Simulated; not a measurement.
# Ta2C: a response run at many settings

Aim: for Ta2C, test how the response depends on the settings, sound and unsound.

Method: DFT LDA, scalar-relativistic, plane waves, PAW.

3 further runs of the same task are left out: 3 set aside as unsound or not needed.

## (1) The starting structure

Symmetry: P-3m1, No. 164, trigonal system. The conventional cell has a = 3.077 Å, b = 3.077 Å, c = 4.888 Å, α = 90.00°, β = 90.00°, γ = 120.00°. Ta (site symmetry 3m) has 3 C at 2.16 Å as nearest neighbours. Around C (site symmetry -3m) lie 6 Ta at 2.16 Å.

Coordinates:

```
Ta C
1.0
     3.07713    0.00000    0.00000
    -1.53856    2.66487    0.00000
     0.00000    0.00000    4.88815
Ta C
2 1
Direct
  0.33333 0.66667 0.25308
  0.66667 0.33333 0.74692
  0.00000 0.00000 0.00000
```

This cell was relaxed beforehand with the same method: volume 13.36 Å³/atom, gap on the mesh none (metal).

## (2) The reference run: elastic constants

Input file input.yaml:

```yaml
crystal:
  lattice:
    - [3.0771279745, 0.0, 0.0]
    - [-1.5385639872, 2.6648709966, 0.0]
    - [0.0, 0.0, 4.8881533011]
  atoms:
    - { symbol: Ta, position: [0.3333333333, 0.6666666667, 0.2530795645] }
    - { symbol: Ta, position: [0.6666666667, 0.3333333333, 0.7469204355] }
    - { symbol: C, position: [0.0, 0.0, 0.0] }
basis:
  ecutwfc: 420
kpoints:
  mp_grid: { grid: [18, 18, 10] }
hamiltonian:
  xc: lda
scf:
  occupations: { method: fermi_dirac, width: 0.15 }
output:
  forces: true
  stress: true
  eigenvalues: true
elastic:
  mode: relaxed_ion
  stencil: two_point
```

Run with:

```bash
dft run input.yaml --threads 1 --pin off --max-ram 3072MiB --backend cpu --events-out ev --progress --plain --runs-dir out
```

Log, cut to the lines that bear on the results:

```text
Warning: RAYON_NUM_THREADS=1 ignored (pool sized by the plan → 1); use --threads N
band count auto-derived: 21 (N_el = 30.0; filled up to band 15; 19 by the electrons, moments and atoms)
[...]
Pseudopotentials: kind: paw
Pseudopotential: Ta, paw, valence charge 13, recommended cutoff 420 eV (normal), Ta.paw
Pseudopotential: C, paw, valence charge 4, recommended cutoff 420 eV (normal), C.paw
Functional definition: SPW92
[...]
Crystal: 3 atoms, lattice volume = 40.084 Å³
Basis set: ecut = 420 eV, 773 PW (Γ)
Bands: 21, of which v1, the nominal top of the filled ones, is band 15 counted from 1 (14 counted from 0)
Symmetry: 12 space group operations
Space group: P-3m1 (ITA 164), of the structure as read, at distance tolerance 3.4e-5 Å
k-points: 330 of 3240
[...]
SCF iter   1: F=—  HF=-19610.191101 eV  |F-HF|=—  |Δ(HF+E_count)|=         —  Δρ=6.54e-3  dr2=1.07e-2  ethr=1.77e-3  ⟨swp⟩=5.0  Hψ=30986  notcnv=0
[...]
relax step   1: F+E_penalty+E_count = -19610.18772322 eV  Δ(F+E_penalty+E_count) = +0.000e0 eV  max|allowed force component| = 5.739e-5 eV/Å  Δτ_max = 0.0000 Å  (10 SCF iters, accepted)
[...]
relax step   3: F+E_penalty+E_count = -19610.18747199 eV  Δ(F+E_penalty+E_count) = -3.877e-8 eV  max|allowed force component| = 5.213e-4 eV/Å  Δτ_max = 0.0000 Å  (5 SCF iters, accepted)
[...]
  C* (energy form; C + prestress term) asymmetry max|C*_kj − C*_jk| = 7.594e-3 GPa — a small one proves nothing (zero by symmetry where the batch's group is 432, −43m or m−3m); a large one is finite-difference/SCF noise where every solve meets its electron count
  moduli (Voigt/Reuss/Hill, GPa): K = 280.48/280.45/280.47   G = 153.50/132.46/142.98   E = 366.63   ν = 0.282
  mechanically stable: yes (min eigenvalue of sym C = 89.10 GPa)
  strain η (Voigt 11):  stress-route row diagonal C_11 = 506.72 GPa, energy-path curvature d²(F+E_count+ΔE)/dδ²/Ω₀ = 506.56 GPa
         δ    σ_11 (GPa)             F (eV)   n_scf  n_hpsi   n_pw
    -2.000e-3      -1.0215      -19610.1874720       2  162902    808   relax 4 steps, max|allowed force component| 6.46e-7 eV/Å
     2.000e-3       1.0054      -19610.1874749       2  162901    808   relax 3 steps, max|allowed force component| 2.54e-7 eV/Å
  strain η (Voigt 33):  stress-route row diagonal C_33 = 531.37 GPa, energy-path curvature d²(F+E_count+ΔE)/dδ²/Ω₀ = 531.10 GPa
         δ    σ_33 (GPa)             F (eV)   n_scf  n_hpsi   n_pw
    -2.000e-3      -1.0677      -19610.1874630       2   61669    808   relax 3 steps, max|allowed force component| 1.65e-7 eV/Å
     2.000e-3       1.0578      -19610.1874574       2   61716    808   relax 3 steps, max|allowed force component| 2.86e-7 eV/Å
  strain η (Voigt 23):  stress-route row diagonal C_44 = 124.31 GPa, energy-path curvature d²(F+E_count+ΔE)/dδ²/Ω₀ = 124.24 GPa
         δ    σ_23 (GPa)             F (eV)   n_scf  n_hpsi   n_pw
    -2.000e-3      -0.2507      -19610.1876617       2  162915    808   relax 3 steps, max|allowed force component| 2.54e-5 eV/Å
     2.000e-3       0.2466      -19610.1876633       2  162894    808   relax 3 steps, max|allowed force component| 8.96e-7 eV/Å
```

Wall time 12 min (1 thread of Arm Neoverse V1, shared host); peak memory 0.93 GiB.

Derived from the tensor and the density, 15.490 g/cm³, with v_l = √((B+4G/3)/ρ), v_t = √(G/ρ), v_m = [(2/v_t³+1/v_l³)/3]^(−1/3) and Θ = (ħ/k_B)·v_m·(6π²n/V)^(1/3):

| quantity | value |
| --- | --- |
| bulk modulus B | 280.5 GPa |
| shear modulus G | 143.0 GPa |
| B/G | 1.96 |
| universal anisotropy index | 0.79 |
| sound speeds v_l, v_t | 5515, 3038 m/s |
| Debye temperature Θ | 425 K |

Young's modulus by Cartesian direction:

```csv
direction,E (GPa)
"(1, 0, 0)",388
"(0, 1, 0)",388
"(0, 0, 1)",457
"(1, 1, 0)",388
"(1, 0, 1)",307
"(0, 1, 1)",396
"(1, 1, 1)",259
```

## (3) The same with k mesh shifted by half a step

Changes to input.yaml since step 2:

```diff
@@ -12,3 +12,3 @@
 kpoints:
-  mp_grid: { grid: [18, 18, 10] }
+  mp_grid: { grid: [18, 18, 10], shift: [0.5, 0.5, 0.5] }
 hamiltonian:
```

Run with:

```bash
dft run input.yaml --threads 1 --pin off --max-ram 3072MiB --backend cpu --events-out ev --progress --plain --runs-dir out
```

Log, cut to the lines that bear on the results:

```text
Warning: crystal.symmetry: narrowed to the stabiliser of the k-point mesh — unitary ops 12 → 4; excluded 8 operations that carry a point of the 18×18×10 mesh (shift [0.5, 0.5, 0.5]) off the mesh (the run samples exactly the mesh kpoints.mp_grid names, as under crystal.symmetry.detect: [...]
Warning: RAYON_NUM_THREADS=1 ignored (pool sized by the plan → 1); use --threads N
band count auto-derived: 21 (N_el = 30.0; filled up to band 15; 19 by the electrons, moments and atoms)
[...]
Pseudopotentials: kind: paw
Pseudopotential: Ta, paw, valence charge 13, recommended cutoff 420 eV (normal), Ta.paw
Pseudopotential: C, paw, valence charge 4, recommended cutoff 420 eV (normal), C.paw
Functional definition: SPW92
[...]
Crystal: 3 atoms, lattice volume = 40.084 Å³
Basis set: ecut = 420 eV, 773 PW (Γ)
Bands: 21, of which v1, the nominal top of the filled ones, is band 15 counted from 1 (14 counted from 0)
Symmetry: 4 space group operations
k-points: 855 of 3240
[...]
         δ    σ_22 (GPa)             F (eV)   n_scf  n_hpsi   n_pw
    -2.000e-3      -1.0196      -19610.1875373       2  306159    796   relax 5 steps, max|allowed force component| 7.23e-7 eV/Å
     2.000e-3       1.0077      -19610.1875357       2  306600    799   relax 3 steps, max|allowed force component| 8.30e-6 eV/Å
  strain η (Voigt 33):  stress-route row diagonal C_33 = 531.33 GPa, energy-path curvature d²(F+E_count+ΔE)/dδ²/Ω₀ = 531.17 GPa
         δ    σ_33 (GPa)             F (eV)   n_scf  n_hpsi   n_pw
    -2.000e-3      -1.0721      -19610.1875193       2  161356    794   relax 3 steps, max|allowed force component| 8.73e-6 eV/Å
     2.000e-3       1.0532      -19610.1875270       2  161396    798   relax 3 steps, max|allowed force component| 8.19e-7 eV/Å
  strain η (Voigt 23):  stress-route row diagonal C_44 = 124.38 GPa, energy-path curvature d²(F+E_count+ΔE)/dδ²/Ω₀ = 124.26 GPa
         δ    σ_23 (GPa)             F (eV)   n_scf  n_hpsi   n_pw
    -2.000e-3      -0.2498      -19610.1877270       2  306296    798   relax 5 steps, max|allowed force component| 7.25e-7 eV/Å
     2.000e-3       0.2478      -19610.1877269       2  306755    798   relax 3 steps, max|allowed force component| 3.67e-5 eV/Å
```

Run time: 35 min. Hardware: 1 thread of Arm Neoverse V1, shared host; peak memory 1.6 GiB.

## (4) The same with strain amplitude 0.005

Changes to input.yaml since step 3:

```diff
@@ -12,3 +12,3 @@
 kpoints:
-  mp_grid: { grid: [18, 18, 10], shift: [0.5, 0.5, 0.5] }
+  mp_grid: { grid: [18, 18, 10] }
 hamiltonian:
@@ -24 +24,2 @@
   stencil: two_point
+  amplitude: 0.005
```

Run with:

```bash
dft run input.yaml --threads 1 --pin off --max-ram 3072MiB --backend cpu --events-out ev --progress --plain --runs-dir out
```

Log, cut to the lines that bear on the results:

```text
[...]
SCF converged after 9 iterations
Free energy (F): -19610.187723 eV
[...]
E sigma→0 (E₀):  -19610.153529 eV
Entropy (-TS):   -0.068389 eV (-22.796 meV/atom)
Fermi energy:    18.751847 eV
[...]
--- Forces (eV/Å), atoms counted from 1 ---
  atom   1  Ta    -0.00000000     0.00000000    -0.00000001
  atom   2  Ta     0.00000000    -0.00000000     0.00000001
  atom   3  C     -0.00000000    -0.00000000     0.00000000
[...]
--- Stress (GPa, compression-positive) ---
        0.001472       0.000000      -0.000000
        0.000000       0.001472      -0.000000
       -0.000000      -0.000000      -0.001778
  P = ⅓ Tr σ = 0.0004 GPa (0.004 kbar)
--- Band table (eV; the first three rows and the last of 330) ---
[... band rows left out ...]
[...]
--- Elastic constants: 3 strain directions × 2 members + reference (group order 12) ---
[...]
     5.000e-3       2.4917      -19610.1861563       2  162825    808   relax 3 steps, max|allowed force component| 2.73e-6 eV/Å
  strain η (Voigt 33):  stress-route row diagonal C_33 = 531.28 GPa, energy-path curvature d²(F+E_count+ΔE)/dδ²/Ω₀ = 531.25 GPa
         δ    σ_33 (GPa)             F (eV)   n_scf  n_hpsi   n_pw
    -5.000e-3      -2.6965      -19610.1860416       2   61826    796   relax 3 steps, max|allowed force component| 1.00e-6 eV/Å
     5.000e-3       2.6164      -19610.1860770       2   61749    808   relax 3 steps, max|allowed force component| 3.10e-6 eV/Å
  strain η (Voigt 23):  stress-route row diagonal C_44 = 124.23 GPa, energy-path curvature d²(F+E_count+ΔE)/dδ²/Ω₀ = 124.24 GPa
         δ    σ_23 (GPa)             F (eV)   n_scf  n_hpsi   n_pw
    -5.000e-3      -0.6339      -19610.1873337       2  163075    808   relax 4 steps, max|allowed force component| 2.61e-5 eV/Å
     5.000e-3       0.6084      -19610.1873449       2  163007    808   relax 3 steps, max|allowed force component| 8.05e-6 eV/Å
```

It took 11 min on 1 thread of Arm Neoverse V1, shared host; peak memory 0.98 GiB.

## (5) Cost and shift, setting by setting

The elastic coefficients (GPa), the largest shift from the reference and the CPU time:

| setting | C11 | C12 | C44 | C33 | C13 | C66 | largest shift (GPa) | CPU time |
| --- | --- | --- | --- | --- | --- | --- | --- | --- |
| reference settings | 506.7 | 172.3 | 124.3 | 531.4 | 158.7 | 167.2 | 0 | 12 min |
| k mesh shifted by half a step | 506.9 | 172.6 | 124.4 | 531.3 | 158.9 | 167.2 | 0.3 | 35 min |
| strain amplitude 0.005 | 506.8 | 172.3 | 124.2 | 531.3 | 158.7 | 167.2 | 0.1 | 11 min |

## (6) Summary of results

```
                    quantity                                    value
 C11, C12, C44 (relaxed-ion)                        507, 172, 124 GPa
 C33, C13, C66 (relaxed-ion)                        531, 159, 167 GPa
B, G, E (Hill) (relaxed-ion)                        280, 143, 367 GPa
 Poisson ratio (relaxed-ion)                                     0.28
           Debye temperature                                    425 K
              settings tried                                        2
            without a result                                        0
               largest shift  0.3 GPa (k mesh shifted by half a step)
```

What this shows: It is stable against strain: the least eigenvalue of C is 89 GPa. Largest effect: k mesh shifted by half a step (0.3 GPa). Spin-orbit coupling is left out for Ta.
